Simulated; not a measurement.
# CaAg2Ge2: element swaps in one structure

The structure type of CaAg2Ge2 is kept and its elements are changed: Ca → Sn. Wanted are volume, gap and formation energy of each.

Computed with an electronic-structure code (DFT PBEsol, scalar-relativistic, plane waves, PAW, unless a step's input says otherwise).

**1. Starting point**

It takes space group I4/mmm (No. 139, tetragonal). The conventional cell has a = 4.330 Å, b = 4.330 Å, c = 10.930 Å, α = 90.00°, β = 90.00°, γ = 90.00°. Ca (site symmetry 4/mmm) is surrounded by 8 Ge at 3.29 Å and 8 Ag at 3.49 Å. Ag (site symmetry -4m2) has 4 Ge at 2.64 Å as nearest neighbours. Around Ge (site symmetry 4mm) lie 1 Ge at 2.43 Å and 4 Ag at 2.64 Å.

As a file:

```cif
data_structure
_symmetry_space_group_name_H-M 'I4/mmm'
_symmetry_Int_Tables_number 139
_cell_length_a 4.3300
_cell_length_b 4.3300
_cell_length_c 10.9300
_cell_angle_alpha 90.000
_cell_angle_beta 90.000
_cell_angle_gamma 90.000
_cell_volume 204.93
loop_
_atom_site_label
_atom_site_type_symbol
_atom_site_symmetry_multiplicity
_atom_site_Wyckoff_symbol
_atom_site_fract_x
_atom_site_fract_y
_atom_site_fract_z
_atom_site_occupancy
Ca1 Ca 2 a 0.00000 0.00000 0.00000 1
Ag1 Ag 4 d 0.00000 0.50000 0.25000 1
Ge1 Ge 4 e 0.00000 0.00000 0.38900 1
```

The structure comes from the Crystallography Open Database.

**2. A first look at the start**

input.yaml reads:

```yaml
crystal:
  lattice:
    - [-2.165, 2.165, 5.465]
    - [2.165, -2.165, 5.465]
    - [2.165, 2.165, -5.465]
  atoms:
    - { symbol: Ca, position: [0.0, 0.0, 0.0] }
    - { symbol: Ag, position: [0.75, 0.25, 0.5] }
    - { symbol: Ag, position: [0.25, 0.75, 0.5] }
    - { symbol: Ge, position: [0.389, 0.389, 0.0] }
    - { symbol: Ge, position: [0.611, 0.611, 0.0] }
basis:
  ecutwfc: 420
kpoints:
  mp_grid: { grid: [6, 6, 6] }
hamiltonian:
  xc: pbesol
scf:
  occupations: { method: gaussian, width: 0.1 }
output:
  forces: true
  stress: true
  eigenvalues: true
```

Launch:

```bash
$ dft run input.yaml --threads 1 --pin off --max-ram 2560MiB --backend cpu --events-out ev --progress --plain --runs-dir out
```

The program printed, shortened:

```text
Warning: RAYON_NUM_THREADS=1 ignored (pool sized by the plan → 1); use --threads N
[...]
Pseudopotentials: kind: paw
Pseudopotential: Ca, paw, valence charge 10, recommended cutoff 420 eV (normal), Ca.paw
Pseudopotential: Ag, paw, valence charge 19, recommended cutoff 420 eV (normal), Ag.paw
Pseudopotential: Ge, paw, valence charge 14, recommended cutoff 420 eV (normal), Ge.paw
Functional definition: PBEsol
[...]
Crystal: 5 atoms, lattice volume = 102.463 Å³
Basis set: ecut = 420 eV, 2003 PW (Γ), FFT grids on a1+a3, a2+a3, a3, exchange–correlation on 60×60×90 points (8 copies of the dense FFT grid, shifted against one another)
Bands: 46, of which v1, the nominal top of the filled ones, is band 38 counted from 1 (37 counted from 0)
[...]
SCF converged after 8 iterations
Free energy (F): -25346.943128 eV
[...]
E sigma→0 (E₀):  -25346.937977 eV
Entropy (-TS):   -0.010302 eV (-2.060 meV/atom)
Fermi energy:    11.648324 eV
[...]
--- Forces (eV/Å), atoms counted from 1 ---
  atom   1  Ca     0.00000000     0.00000000     0.00000000
  atom   2  Ag     0.00000000    -0.00000000     0.00000000
  atom   3  Ag     0.00000000    -0.00000000     0.00000000
  atom   4  Ge     0.00000000    -0.00000000    -0.04787357
  atom   5  Ge     0.00000000    -0.00000000     0.04787357
[...]
--- Stress (GPa, compression-positive) ---
       -2.348092       0.000000      -0.000000
        0.000000      -2.348092      -0.000000
        0.000000       0.000000      -2.613919
  P = ⅓ Tr σ = -2.4367 GPa (-24.367 kbar)
--- Band table (eV; the first three rows and the last of 30) ---
[...]
```

It took 13 s on 1 thread of Intel Xeon Platinum 8259CL at 2.50GHz (Skylake/Cascade Lake), shared host; peak memory 0.49 GiB.

Read-out: pressure -2.4 GPa, largest force 0.05 eV/Å, gap on this mesh none (metal). By this gap the next run takes a mesh of 12×12×12.

(Part 1 of 4 ends here.)
